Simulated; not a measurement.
# HC2: one candidate of a structure search, part 2 of 3

Aim: relax a trial structure of HC2 and see where it ends.

DFT PBE+D3(BJ), scalar-relativistic, plane waves, PAW. Earlier steps stand in the parts before.

### Step 4. Coarse relaxation

Input file input.yaml:

```yaml
crystal:
  lattice:
    - [3.05616971, 0.0, 0.0]
    - [0.0, 3.05616971, 0.0]
    - [0.0, 0.0, 6.16406742]
  atoms:
    - { symbol: H, position: [0.0, 0.5, 0.72674578] }
    - { symbol: H, position: [0.5, 0.0, 0.27325422] }
    - { symbol: C, position: [0.0, 0.5, 0.36496058] }
    - { symbol: C, position: [0.5, 0.0, 0.63503942] }
    - { symbol: C, position: [0.0, 0.0, 0.0] }
    - { symbol: C, position: [0.5, 0.5, 0.0] }
basis:
  ecutwfc: 420
kpoints:
  mp_grid: { grid: [6, 6, 4] }
hamiltonian:
  xc: pbe
  dispersion: d3bj
scf:
  occupations: { method: gaussian, width: 0.1 }
  lower_state_search: "off"
output:
  forces: true
  stress: true
  eigenvalues: true
relax:
  adjacent_minimum: "off"
  f_tol: 0.04
  max_steps: 70
  cell: { stress_tol: 0.4 }
```

Started as:

```sh
$ dft run input.yaml --threads 1 --pin off --max-ram 2560MiB --backend cpu --events-out ev --progress --plain --runs-dir out
```

What it wrote:

```text
Warning: RAYON_NUM_THREADS=1 ignored (pool sized by the plan → 1); use --threads N
Engine: dft, x86_64-unknown-linux-gnu
Pseudopotentials: kind: paw
Pseudopotential: H, paw, valence charge 1, recommended cutoff 420 eV (normal), H.paw
Pseudopotential: C, paw, valence charge 4, recommended cutoff 420 eV (normal), C.paw
Functional definition: PBE
  parameter kappa = 0.804
  parameter beta = 0.06672455060314922
  exchange = pbe_x(kappa = kappa, mu = beta*pi^2/3)
  correlation = pbe_c(beta = beta)
Crystal: 6 atoms, lattice volume = 57.573 Å³
Basis set: ecut = 420 eV, 1141 PW (Γ), exchange–correlation on 48×48×90 points (8 copies of the dense FFT grid, shifted against one another)
Bands: 15, of which v1, the nominal top of the filled ones, is band 9 counted from 1 (8 counted from 0)
Symmetry: 16 space group operations
Space group: P4/nmm (ITA 129), of the structure as read, at distance tolerance 3.9e-5 Å
k-points: 30 of 144
Non-local potential: H, projectors of the file, l = 0: 2, l = 1: 1
Non-local potential: C, projectors of the file, l = 0: 2, l = 1: 2, l = 2: 1
PAW form: soft (Blöchl's): semilocal exchange-correlation on the pseudo side does not see the compensation charge
PAW one-centre angular grid: H, 110 points (default); XC on 64 Gauss nodes
PAW one-centre angular grid: C, 110 points (default); XC on 64 Gauss nodes
Initial density: superposition of atomic densities (neutral atoms: chi_scale 0, normalization atom), corrected by the library's trained network
Initial wavefunctions: pseudopotential atomic-orbital guess
Functional: x = pbe(κ = 0.804, μ = 0.2195149727645171), c = pbe(β = 0.06672455060314922)
SCF iter   1: F=—  HF=-1013.784230 eV  |F-HF|=—  |Δ(HF+E_count)|=         —  Δρ=7.30e-3  dr2=5.66e-2  ethr=1.77e-3  ⟨swp⟩=5.5  Hψ=2185  notcnv=0
preconditioner: auto → none  [metal: Δε(μ)=0.056 eV  Ē_g=7.217 eV  σ=0.100 eV  W_gap=0.31  n_scr=8 (ndim 8)  ℏωp=20.8 eV  f_vac=0.000  D(μ)=1.88/eV (n_scr^D=16)  sad-step TF]
SCF iter   2: F=—  HF=-1013.779234 eV  |F-HF|=—  |Δ(HF+E_count)|=   5.00e-3  Δρ=4.93e-3  dr2=3.30e-2  ethr=3.14e-4  ⟨swp⟩=1.0  Hψ=690  notcnv=0  defer=1
SCF iter   3: F=—  HF=-1013.775789 eV  |F-HF|=—  |Δ(HF+E_count)|=   3.45e-3  Δρ=8.31e-4  dr2=3.77e-4  ethr=1.83e-4  ⟨swp⟩=1.5  Hψ=450  notcnv=0  defer=1
SCF iter   4: F=—  HF=-1013.775783 eV  |F-HF|=—  |Δ(HF+E_count)|=   6.46e-6  Δρ=3.18e-4  dr2=1.03e-4  ethr=2.09e-6  ⟨swp⟩=2.1  Hψ=617  notcnv=0  defer=1
SCF iter   5: F=—  HF=-1013.775784 eV  |F-HF|=—  |Δ(HF+E_count)|=   1.85e-6  Δρ=9.08e-5  dr2=8.34e-6  ethr=5.73e-7  ⟨swp⟩=2.1  Hψ=555  notcnv=0  defer=1
SCF iter   6: F=—  HF=-1013.775766 eV  |F-HF|=—  |Δ(HF+E_count)|=   1.80e-5  Δρ=2.10e-5  dr2=2.71e-7  ethr=4.63e-8  ⟨swp⟩=1.8  Hψ=550  notcnv=0  defer=1
SCF iter   7: F=-1013.775767 eV  HF=-1013.775767 eV  |F-HF|=1.30e-9  |Δ(HF+E_count)|=   1.69e-7  Δρ=2.71e-6  dr2=4.13e-9  ethr=5.56e-10  ⟨swp⟩=6.2  Hψ=1532  notcnv=0
SCF 1 converged in 7 iterations: F = -1013.775767 eV  dr2 = 4.13e-9
relax step   1: F+E_penalty+E_count = -1013.77576659 eV  Δ(F+E_penalty+E_count) = +0.000e0 eV  max|allowed force component| = 7.873e-1 eV/Å  Δτ_max = 0.0000 Å  P = -34.228 GPa  Ω = 57.573 Å³  (7 SCF iters, dr2 threshold 1.00e-7 eV, accepted)
Crystal: 6 atoms, lattice volume = 50.266 Å³
Basis set: ecut = 420 eV, 959 PW (Γ), exchange–correlation on 48×48×90 points (8 copies of the dense FFT grid, shifted against one another)
Initial density: handed on by an earlier stage of this run
Initial wavefunctions: those handed on with the density
iter 1 solved again at ethr=1.15e-4 eV; its pass at ethr=3.10e-3 eV (dr2=2.07e-2 eV) is discarded
SCF iter   1: F=—  HF=-1015.439015 eV  |F-HF|=—  |Δ(HF+E_count)|=         —  Δρ=5.83e-3  dr2=2.09e-2  ethr=1.15e-4  ⟨swp⟩=1.0  Hψ=3323  notcnv=0
preconditioner: auto → none  [metal: Δε(μ)=0.024 eV  Ē_g=7.902 eV  σ=0.100 eV  W_gap=0.13  n_scr=8 (ndim 8)  ℏωp=22.2 eV  f_vac=0.000  D(μ)=1.60/eV (n_scr^D=8)]
SCF iter   2: F=—  HF=-1015.435820 eV  |F-HF|=—  |Δ(HF+E_count)|=   3.19e-3  Δρ=2.10e-3  dr2=1.64e-3  ethr=1.15e-4  ⟨swp⟩=1.9  Hψ=550  notcnv=0
SCF iter   3: F=—  HF=-1015.435973 eV  |F-HF|=—  |Δ(HF+E_count)|=   1.52e-4  Δρ=5.54e-4  dr2=1.14e-4  ethr=9.10e-6  ⟨swp⟩=2.8  Hψ=718  notcnv=0
SCF iter   4: F=—  HF=-1015.436004 eV  |F-HF|=—  |Δ(HF+E_count)|=   3.13e-5  Δρ=1.34e-4  dr2=6.04e-6  ethr=6.32e-7  ⟨swp⟩=2.1  Hψ=608  notcnv=0
iter 5 did not close the SCF: its close was put off for the readings that it lacked (scf_convergence_deferred on its scf_iter line)
SCF iter   5: F=-1015.436007 eV  HF=-1015.436007 eV  |F-HF|=7.54e-8  |Δ(HF+E_count)|=   3.44e-6  Δρ=2.20e-5  dr2=9.85e-8  ethr=3.35e-8  ⟨swp⟩=2.1  Hψ=711  notcnv=0
SCF iter   6: F=-1015.436007 eV  HF=-1015.436007 eV  |F-HF|=2.07e-10  |Δ(HF+E_count)|=   8.81e-8  Δρ=9.61e-7  dr2=3.02e-10  ethr=5.47e-10  ⟨swp⟩=1.8  Hψ=1379  notcnv=0
WARN: dispersion: an atom stands within reach of a switch of its C6 between two reference coordination numbers of its element: through that C6 alone, e_disp changes by 0.025 eV or more while the distances to its neighbours run over a stretch of 0.05 Å that contains this geometry (sites counted from 0 in the run's list of atoms or, in a supercell that it derives, in that cell's: here a list of 6) — site 4 (C): coordination number 1.710 (about 1.32 to 2.10 with every neighbour 0.05 Å farther or nearer), switch near 1.493 between the references 1.998 (weight 0.85) and 0.987 (weight 0.15), e_disp changing by some 0.06 eV; site 5 (C): coordination number 1.710 (about 1.32 to 2.10 with every neighbour 0.05 Å farther or nearer), switch near 1.493 between the references 1.998 (weight 0.85) and 0.987 (weight 0.15), e_disp changing by some 0.06 eV; some 0.11 eV in sum. This is how the published method behaves, and the energy and the forces stay consistent. Where you compare this geometry's total energy with another's, compare their components.e_disp too, and, where the geometries are yours to choose, keep both on one side of the switch, which a site's coordination number tells: a relaxation that ends in reach of it can search the other side under relax.adjacent_minimum: search, except where no move that the cell, the constraints and the symmetry allow carries the atom there
SCF 2 converged in 6 iterations: F = -1015.436007 eV  dr2 = 3.02e-10
relax step   2: F+E_penalty+E_count = -1015.43600747 eV  Δ(F+E_penalty+E_count) = -1.660e0 eV  max|allowed force component| = 9.164e-1 eV/Å  Δτ_max = 0.0500 Å  P = -32.837 GPa  Ω = 50.266 Å³  energy of the carried Pulay correction = +1.708e-2 eV  (6 SCF iters, dr2 threshold 6.00e-7 eV, accepted)
Crystal: 6 atoms, lattice volume = 44.017 Å³
Basis set: ecut = 420 eV, 895 PW (Γ), exchange–correlation on 48×48×90 points (8 copies of the dense FFT grid, shifted against one another)
iter 1 solved again at ethr=3.49e-4 eV; its pass at ethr=3.10e-3 eV (dr2=6.28e-2 eV) is discarded
SCF iter   1: F=—  HF=-1017.143668 eV  |F-HF|=—  |Δ(HF+E_count)|=         —  Δρ=1.02e-2  dr2=6.38e-2  ethr=3.49e-4  ⟨swp⟩=1.0  Hψ=3426  notcnv=0
preconditioner: auto → none  [insulator: Δε(μ)=0.190 eV  Ē_g=8.697 eV  σ=0.100 eV  W_gap=0.75  n_scr=8 (ndim 8)  ℏωp=23.7 eV  f_vac=0.000  D(μ)=0.62/eV (n_scr^D=2)  ε∞_Penn≈8.5]
SCF iter   2: F=—  HF=-1017.131690 eV  |F-HF|=—  |Δ(HF+E_count)|=   1.20e-2  Δρ=3.87e-3  dr2=7.24e-3  ethr=3.49e-4  ⟨swp⟩=1.4  Hψ=493  notcnv=0
SCF iter   3: F=—  HF=-1017.130536 eV  |F-HF|=—  |Δ(HF+E_count)|=   1.15e-3  Δρ=9.89e-4  dr2=6.57e-4  ethr=4.02e-5  ⟨swp⟩=2.5  Hψ=716  notcnv=0
SCF iter   4: F=—  HF=-1017.130486 eV  |F-HF|=—  |Δ(HF+E_count)|=   5.00e-5  Δρ=2.16e-4  dr2=8.55e-6  ethr=3.65e-6  ⟨swp⟩=1.5  Hψ=507  notcnv=0
SCF iter   5: F=—  HF=-1017.130485 eV  |F-HF|=—  |Δ(HF+E_count)|=   1.11e-6  Δρ=3.49e-5  dr2=2.11e-7  ethr=4.75e-8  ⟨swp⟩=2.8  Hψ=744  notcnv=0
SCF iter   6: F=-1017.130485 eV  HF=-1017.130485 eV  |F-HF|=3.17e-10  |Δ(HF+E_count)|=   2.35e-7  Δρ=1.59e-6  dr2=5.18e-10  ethr=1.17e-9  ⟨swp⟩=1.8  Hψ=1389  notcnv=0
SCF 3 converged in 6 iterations: F = -1017.130485 eV  dr2 = 5.18e-10
relax step   3: F+E_penalty+E_count = -1017.13048492 eV  Δ(F+E_penalty+E_count) = -1.694e0 eV  max|allowed force component| = 1.014e0 eV/Å  Δτ_max = 0.0619 Å  P = -33.061 GPa  Ω = 44.017 Å³  energy of the carried Pulay correction = +3.365e-2 eV  (6 SCF iters, dr2 threshold 6.00e-7 eV, accepted)
[... from here on, the SCF cycles and remarks between the steps are left out ...]
relax step   4: F+E_penalty+E_count = -1018.60101249 eV  Δ(F+E_penalty+E_count) = -1.471e0 eV  max|allowed force component| = 1.401e0 eV/Å  Δτ_max = 0.0603 Å  P = -25.723 GPa  Ω = 38.809 Å³  energy of the carried Pulay correction = +4.910e-2 eV  (6 SCF iters, dr2 threshold 6.00e-7 eV, accepted)
relax step   5: F+E_penalty+E_count = -1019.59256470 eV  Δ(F+E_penalty+E_count) = -9.916e-1 eV  max|allowed force component| = 2.177e0 eV/Å  Δτ_max = 0.1033 Å  P = -10.419 GPa  Ω = 34.335 Å³  energy of the carried Pulay correction = +6.376e-2 eV  (6 SCF iters, dr2 threshold 6.00e-7 eV, accepted)
relax step   6: F+E_penalty+E_count = -1020.62913659 eV  Δ(F+E_penalty+E_count) = -1.037e0 eV  max|allowed force component| = 4.852e0 eV/Å  Δτ_max = 0.1991 Å  P = +22.485 GPa  Ω = 30.232 Å³  energy of the carried Pulay correction = +7.848e-2 eV  (8 SCF iters, dr2 threshold 6.00e-7 eV, accepted)
relax step   7: F+E_penalty+E_count = -1022.12884815 eV  Δ(F+E_penalty+E_count) = -1.500e0 eV  max|allowed force component| = 4.735e0 eV/Å  Δτ_max = 0.1944 Å  P = +50.942 GPa  Ω = 29.063 Å³  energy of the carried Pulay correction = +8.292e-2 eV  (7 SCF iters, dr2 threshold 6.00e-7 eV, accepted)
relax step   8: F+E_penalty+E_count = -1023.00988098 eV  Δ(F+E_penalty+E_count) = -8.810e-1 eV  max|allowed force component| = 9.112e0 eV/Å  Δτ_max = 0.1949 Å  P = +63.927 GPa  Ω = 30.023 Å³  energy of the carried Pulay correction = +7.926e-2 eV  (7 SCF iters, dr2 threshold 6.00e-7 eV, accepted)
relax step   9: F+E_penalty+E_count = -1025.82570114 eV  Δ(F+E_penalty+E_count) = -2.816e0 eV  max|allowed force component| = 3.970e0 eV/Å  Δτ_max = 0.1423 Å  P = +24.057 GPa  Ω = 32.936 Å³  energy of the carried Pulay correction = +6.864e-2 eV  (8 SCF iters, dr2 threshold 6.00e-7 eV, accepted)
relax step  10: F+E_penalty+E_count = -1026.72785003 eV  Δ(F+E_penalty+E_count) = -9.021e-1 eV  max|allowed force component| = 3.118e0 eV/Å  Δτ_max = 0.1111 Å  P = +10.477 GPa  Ω = 34.603 Å³  energy of the carried Pulay correction = +6.285e-2 eV  (9 SCF iters, dr2 threshold 6.00e-7 eV, accepted)
relax step  11: F+E_penalty+E_count = -1027.02425504 eV  Δ(F+E_penalty+E_count) = -2.964e-1 eV  max|allowed force component| = 1.958e0 eV/Å  Δτ_max = 0.0383 Å  P = -2.625 GPa  Ω = 36.131 Å³  energy of the carried Pulay correction = +5.771e-2 eV  (6 SCF iters, dr2 threshold 6.00e-7 eV, accepted)
relax step  12: F+E_penalty+E_count = -1027.22885346 eV  Δ(F+E_penalty+E_count) = -2.046e-1 eV  max|allowed force component| = 2.352e-1 eV/Å  Δτ_max = 0.0657 Å  P = -0.295 GPa  Ω = 37.404 Å³  energy of the carried Pulay correction = +5.356e-2 eV  (6 SCF iters, dr2 threshold 6.00e-7 eV, accepted)
relax step  13: F+E_penalty+E_count = -1027.26228983 eV  Δ(F+E_penalty+E_count) = -3.344e-2 eV  max|allowed force component| = 2.919e-1 eV/Å  Δτ_max = 0.0614 Å  P = -0.258 GPa  Ω = 38.791 Å³  energy of the carried Pulay correction = +4.916e-2 eV  (6 SCF iters, dr2 threshold 6.00e-7 eV, accepted)
relax step  14: F+E_penalty+E_count = -1027.26798954 eV  Δ(F+E_penalty+E_count) = -5.700e-3 eV  max|allowed force component| = 6.805e-2 eV/Å  Δτ_max = 0.0048 Å  P = +0.018 GPa  Ω = 38.804 Å³  energy of the carried Pulay correction = +4.912e-2 eV  (7 SCF iters, dr2 threshold 6.00e-7 eV, accepted)
relax step  15: F+E_penalty+E_count = -1027.26799383 eV  Δ(F+E_penalty+E_count) = -4.293e-6 eV  max|allowed force component| = 2.201e-2 eV/Å  Δτ_max = 0.0016 Å  P = -0.014 GPa  Ω = 38.831 Å³  energy of the carried Pulay correction = +4.903e-2 eV  (6 SCF iters, dr2 threshold 2.89e-7 eV, accepted)
relax step  16: F+E_penalty+E_count = -1027.29417837 eV  Δ(F+E_penalty+E_count) = -2.618e-2 eV  max|allowed force component| = 8.067e-2 eV/Å  Δτ_max = 0.0000 Å  P = +0.574 GPa  Ω = 38.831 Å³  stress off target by 2.43e0 GPa  SCF on the basis re-selected at this cell (its energy is not comparable with the rows above)  (6 SCF iters)
relax step  17: F+E_penalty+E_count = -1027.30060220 eV  Δ(F+E_penalty+E_count) = -6.424e-3 eV  max|allowed force component| = 2.921e-2 eV/Å  Δτ_max = 0.0214 Å  P = +0.164 GPa  Ω = 39.566 Å³  energy of the carried Pulay correction = -3.046e-3 eV  (6 SCF iters, dr2 threshold 6.00e-7 eV, accepted)
relax step  18: F+E_penalty+E_count = -1027.30050138 eV  Δ(F+E_penalty+E_count) = +1.008e-4 eV  max|allowed force component| = 1.145e-2 eV/Å  Δτ_max = 0.0126 Å  P = +0.085 GPa  Ω = 39.967 Å³  energy of the carried Pulay correction = -4.681e-3 eV  (6 SCF iters, dr2 threshold 6.00e-7 eV, accepted)
relax step  19: F+E_penalty+E_count = -1027.30660565 eV  Δ(F+E_penalty+E_count) = -6.104e-3 eV  max|allowed force component| = 6.868e-3 eV/Å  Δτ_max = 0.0000 Å  P = +0.282 GPa  Ω = 39.967 Å³  stress off target by 6.04e-1 GPa  SCF on the basis re-selected at this cell (its energy is not comparable with the rows above)  (6 SCF iters)
relax step  20: F+E_penalty+E_count = -1027.30587685 eV  Δ(F+E_penalty+E_count) = +7.288e-4 eV  max|allowed force component| = 4.723e-2 eV/Å  Δτ_max = 0.0067 Å  P = -0.056 GPa  Ω = 40.248 Å³  energy of the carried Pulay correction = -1.198e-3 eV  (6 SCF iters, dr2 threshold 6.00e-7 eV, accepted)
relax step  21: F+E_penalty+E_count = -1027.30575491 eV  Δ(F+E_penalty+E_count) = +1.219e-4 eV  max|allowed force component| = 3.507e-3 eV/Å  Δτ_max = 0.0013 Å  P = -0.009 GPa  Ω = 40.286 Å³  energy of the carried Pulay correction = -1.363e-3 eV  (6 SCF iters, dr2 threshold 1.39e-7 eV, accepted)
Basis set: ecut = 420 eV, 789 PW (Γ), exchange–correlation on 32×32×108 points (8 copies of the dense FFT grid, shifted against one another)
iter 1 solved again at ethr=2.24e-7 eV; its pass at ethr=3.10e-3 eV (dr2=4.03e-5 eV) is discarded
SCF iter   1: F=—  HF=-1027.307113 eV  |F-HF|=—  |Δ(HF+E_count)|=         —  Δρ=1.34e-4  dr2=3.47e-7  ethr=2.24e-7  ⟨swp⟩=2.8  Hψ=3427  notcnv=0
preconditioner: auto → none  [metal: Δε(μ)=0.056 eV  Ē_g=14.083 eV  σ=0.100 eV  W_gap=0.29  n_scr=4 (ndim 8)  ℏωp=24.8 eV  f_vac=0.006  D(μ)=2.18/eV (n_scr^D=18)]
SCF iter   2: F=—  HF=-1027.307225 eV  |F-HF|=—  |Δ(HF+E_count)|=   1.12e-4  Δρ=6.71e-5  dr2=8.12e-8  ethr=1.93e-9  ⟨swp⟩=2.0  Hψ=707  notcnv=0
iter 3 did not close the SCF: its close was put off for the readings that it lacked (scf_convergence_deferred on its scf_iter line)
SCF iter   3: F=-1027.307248 eV  HF=-1027.307248 eV  |F-HF|=2.67e-8  |Δ(HF+E_count)|=   2.29e-5  Δρ=2.75e-6  dr2=6.40e-10  ethr=4.51e-10  ⟨swp⟩=2.0  Hψ=704  notcnv=0
iter 4 did not close the SCF: its close was put off for the readings that it lacked (scf_convergence_deferred on its scf_iter line)
SCF iter   4: F=-1027.307248 eV  HF=-1027.307248 eV  |F-HF|=6.12e-11  |Δ(HF+E_count)|=   2.70e-8  Δρ=4.13e-7  dr2=6.32e-11  ethr=3.55e-12  ⟨swp⟩=2.4  Hψ=699  notcnv=0
iter 5 did not close the SCF: its close was put off for the readings that it lacked (scf_convergence_deferred on its scf_iter line)
SCF iter   5: F=-1027.307248 eV  HF=-1027.307248 eV  |F-HF|=3.64e-12  |Δ(HF+E_count)|=  1.10e-10  Δρ=5.45e-8  dr2=4.48e-12  ethr=1.00e-12  ⟨swp⟩=1.7  Hψ=513  notcnv=0
SCF iter   6: F=-1027.307248 eV  HF=-1027.307248 eV  |F-HF|=2.27e-13  |Δ(HF+E_count)|=  6.82e-13  Δρ=9.94e-9  dr2=5.25e-14  ethr=1.00e-12  ⟨swp⟩=1.1  Hψ=1055  notcnv=0
SCF 22 converged in 6 iterations: F = -1027.307248 eV  dr2 = 5.25e-14
relax step  22: F+E_penalty+E_count = -1027.30724810 eV  Δ(F+E_penalty+E_count) = -1.493e-3 eV  max|allowed force component| = 2.551e-3 eV/Å  Δτ_max = 0.0000 Å  P = +0.009 GPa  Ω = 40.286 Å³  stress off target by 5.81e-2 GPa  SCF on the basis re-selected at this cell (its energy is not comparable with the rows above)  (6 SCF iters)
basis re-selected at this cell: Δ(F+E_penalty+E_count) = -1.493e-3 eV, ΔP = +0.018 GPa vs the last step (what re-selecting the basis moved, of the pressure what is left beyond the Pulay correction that the steps carried, after the strain that the cell walked since its last selection, with what the two solves' SCF thresholds leave and, on support functions, any second-order correction that the steps lacked; it is no measure of the basis error at this ecutwfc). The dense FFT grid was sized anew with the basis: this SCF ran on 16×16×54 points, the steps before it on 16×16×50, so part of this shift can come from that change (see relax.cell in the input reference). This SCF's stress stands 5.81e-2 GPa from its target on what of the cell is left free (relax.cell.stress_tol is 4.00e-1 GPa) and its largest allowed force component is 2.55e-3 eV/Å (relax.f_tol is 4.00e-2 eV/Å): within both
SCF converged after 6 iterations
Free energy (F): -1027.307248 eV
Harris-Foulkes:  -1027.307248 eV  (|F-HF|=2.27e-13)
Internal energy: -1027.296335 eV  (E = F + TS)
E sigma→0 (E₀):  -1027.301792 eV
Entropy (-TS):   -0.010913 eV (-1.819 meV/atom)
Fermi energy:    7.004026 eV
--- Per-component energies (eV) ---
  E_band       = -23.705537
  E_kinetic    = 378.494538
  E_local      = -592.844203  (includes V_loc(G=0)·N_el)
  E_nonlocal   = 111.993411
  E_hartree    = 181.426114
  E_xc         = -208.631293
  E_vxc        = -259.441028  (∫ρ·V_xc dr)
  E_paw        = -395.443848  (= ΣΔE_a)
  E_vpaw       = -24.757840  (= ΣTr[D̂ρ^β])
  E_aug_tail   = -0.002642  (compensation charges beyond the density's cutoff)
  E_ewald      = -501.648695
  E_disp       = -0.639718  (pairwise vdW)
  E_smearing   = -0.010913  (= −TS)
  E_closure    = 0.000000  (closes the sum)
  Σ components = -1027.307248   (vs F -1027.307248, Δ=0.00e0)
--- Forces (eV/Å), atoms counted from 1 ---
  atom   1  H      0.00000000     0.00000000     0.00024425
  atom   2  H      0.00000000     0.00000000    -0.00024425
  atom   3  C      0.00000000     0.00000000    -0.00255116
  atom   4  C      0.00000000     0.00000000     0.00255116
  atom   5  C      0.00000000     0.00000000     0.00000000
  atom   6  C      0.00000000     0.00000000    -0.00000000
  max |Σ_I F_I| component: 1.08e-17 eV/Å
--- Stress (GPa, compression-positive) ---
       -0.015742       0.000000       0.000000
        0.000000      -0.015742       0.000000
        0.000000       0.000000       0.058075
  P = ⅓ Tr σ = 0.0089 GPa (0.089 kbar)
--- Band table (eV; the first three rows and the last of 30) ---
  k-point 0: bands = ["-13.0469", "-11.9907", "-5.1751", "0.0298", "1.8020", "4.1706", "4.1706", "4.4384", "4.4384", "11.8463", "12.4340", "13.6465", "14.1305", "15.3500", "18.1491"]
  k-point 1: bands = ["-13.0407", "-12.0020", "-5.1153", "-0.3871", "2.3217", "4.1711", "4.1711", "4.4384", "4.4384", "10.9811", "12.5489", "14.1310", "14.2996", "15.3509", "18.1498"]
  k-point 2: bands = ["-13.0345", "-12.0133", "-5.0526", "-0.6994", "2.7469", "4.1713", "4.1713", "4.4375", "4.4375", "10.3904", "12.5680", "14.1312", "14.7534", "15.3495", "18.1499"]
  k-point 29: bands = ["-3.0109", "-3.0109", "-2.8602", "-2.8602", "-2.3656", "-2.3656", "0.3446", "0.3446", "3.8175", "3.8175", "8.5578", "8.5578", "13.4046", "13.4046", "17.1007"]
--- Relaxed structure (19 steps of the walk, 19 accepted, 3 SCFs on fresh bases) ---
  F+E_penalty+E_count = -1027.30724810 eV   max|allowed force component| = 2.551e-3 eV/Å   (the final SCF, on the basis selected at the relaxed cell)
  cell:  # Å, volume = 40.2864 Å³
    - [2.3175083134013295, -5.5971258180847954e-33, 0.0]
    - [-5.29226109267422e-33, 2.3175083134013295, 0.0]
    - [0.0, 0.0, 7.500949034958515]
  atoms:
    - { symbol: H, position: [-1.4660298106626352e-34, 0.5, 0.6779252312683501] }
    - { symbol: H, position: [0.5, -7.451563902166711e-36, 0.3220747687316497] }
    - { symbol: C, position: [-1.0074740045289795e-35, 0.5, 0.5317287874175395] }
    - { symbol: C, position: [0.5, -3.7575780255453326e-35, 0.4682712125824603] }
    - { symbol: C, position: [2.9333673630974995e-34, 6.361266252062795e-35, -1.8761675343873366e-19] }
    - { symbol: C, position: [0.5, 0.5, -1.8761675343873366e-19] }
```

Wall time 91 s (1 thread of Intel Xeon at 2.50GHz (Skylake/Cascade Lake), shared host); peak memory 0.35 GiB.

Step by step:

| step | energy from step 1 (eV/cell) | largest force component (eV/Å) | pressure (GPa) | volume (Å³) |
| --- | --- | --- | --- | --- |
| 1 | 0.0000 | 0.7873 | -34.23 | 57.57 |
| 2 | -1.6602 | 0.9164 | -32.84 | 50.27 |
| 3 | -3.3547 | 1.0143 | -33.06 | 44.02 |
| 4 | -4.8252 | 1.4009 | -25.72 | 38.81 |
| 5 | -5.8168 | 2.1774 | -10.42 | 34.33 |
| 6 | -6.8534 | 4.8515 | 22.48 | 30.23 |
| 7 | -8.3531 | 4.7345 | 50.94 | 29.06 |
| 8 | -9.2341 | 9.1124 | 63.93 | 30.02 |
| 9 | -12.0499 | 3.9698 | 24.06 | 32.94 |
| 10 | -12.9521 | 3.1178 | 10.48 | 34.60 |
| 11 | -13.2485 | 1.9580 | -2.62 | 36.13 |
| 12 | -13.4531 | 0.2352 | -0.29 | 37.40 |
| 13 | -13.4865 | 0.2919 | -0.26 | 38.79 |
| 14 | -13.4922 | 0.0680 | 0.02 | 38.80 |
| 15 | -13.4922 | 0.0220 | -0.01 | 38.83 |
| 16 | -13.5184 | 0.0807 | 0.57 | 38.83 |
| 17 | -13.5248 | 0.0292 | 0.16 | 39.57 |
| 18 | -13.5247 | 0.0114 | 0.08 | 39.97 |
| 19 | -13.5308 | 0.0069 | 0.28 | 39.97 |
| 20 | -13.5301 | 0.0472 | -0.06 | 40.25 |
| 21 | -13.5300 | 0.0035 | -0.01 | 40.29 |
| 22 | -13.5315 | 0.0026 | 0.01 | 40.29 |

Step 1 is the start. Steps 16, 19, 22 each repeat the geometry before them on a plane-wave basis chosen anew, so the energy can jump there without any move.

|  | before | after | change |
| --- | --- | --- | --- |
| a (Å) | 3.056 | 2.318 | -24.2 % |
| b (Å) | 3.056 | 2.318 | -24.2 % |
| c (Å) | 6.164 | 7.501 | +21.7 % |
| volume (Å³/atom) | 9.60 | 6.71 | -30.0 % |
| shortest distance (Å) | 2.161 | 1.097 | -49.3 % |
| space group (0.01 Å) | P4/nmm | P4/nmm | same |

Forces and stress were held to the start's 16 operations: a distortion of lower symmetry was not tested.

(Continued in part 3 of 3.)
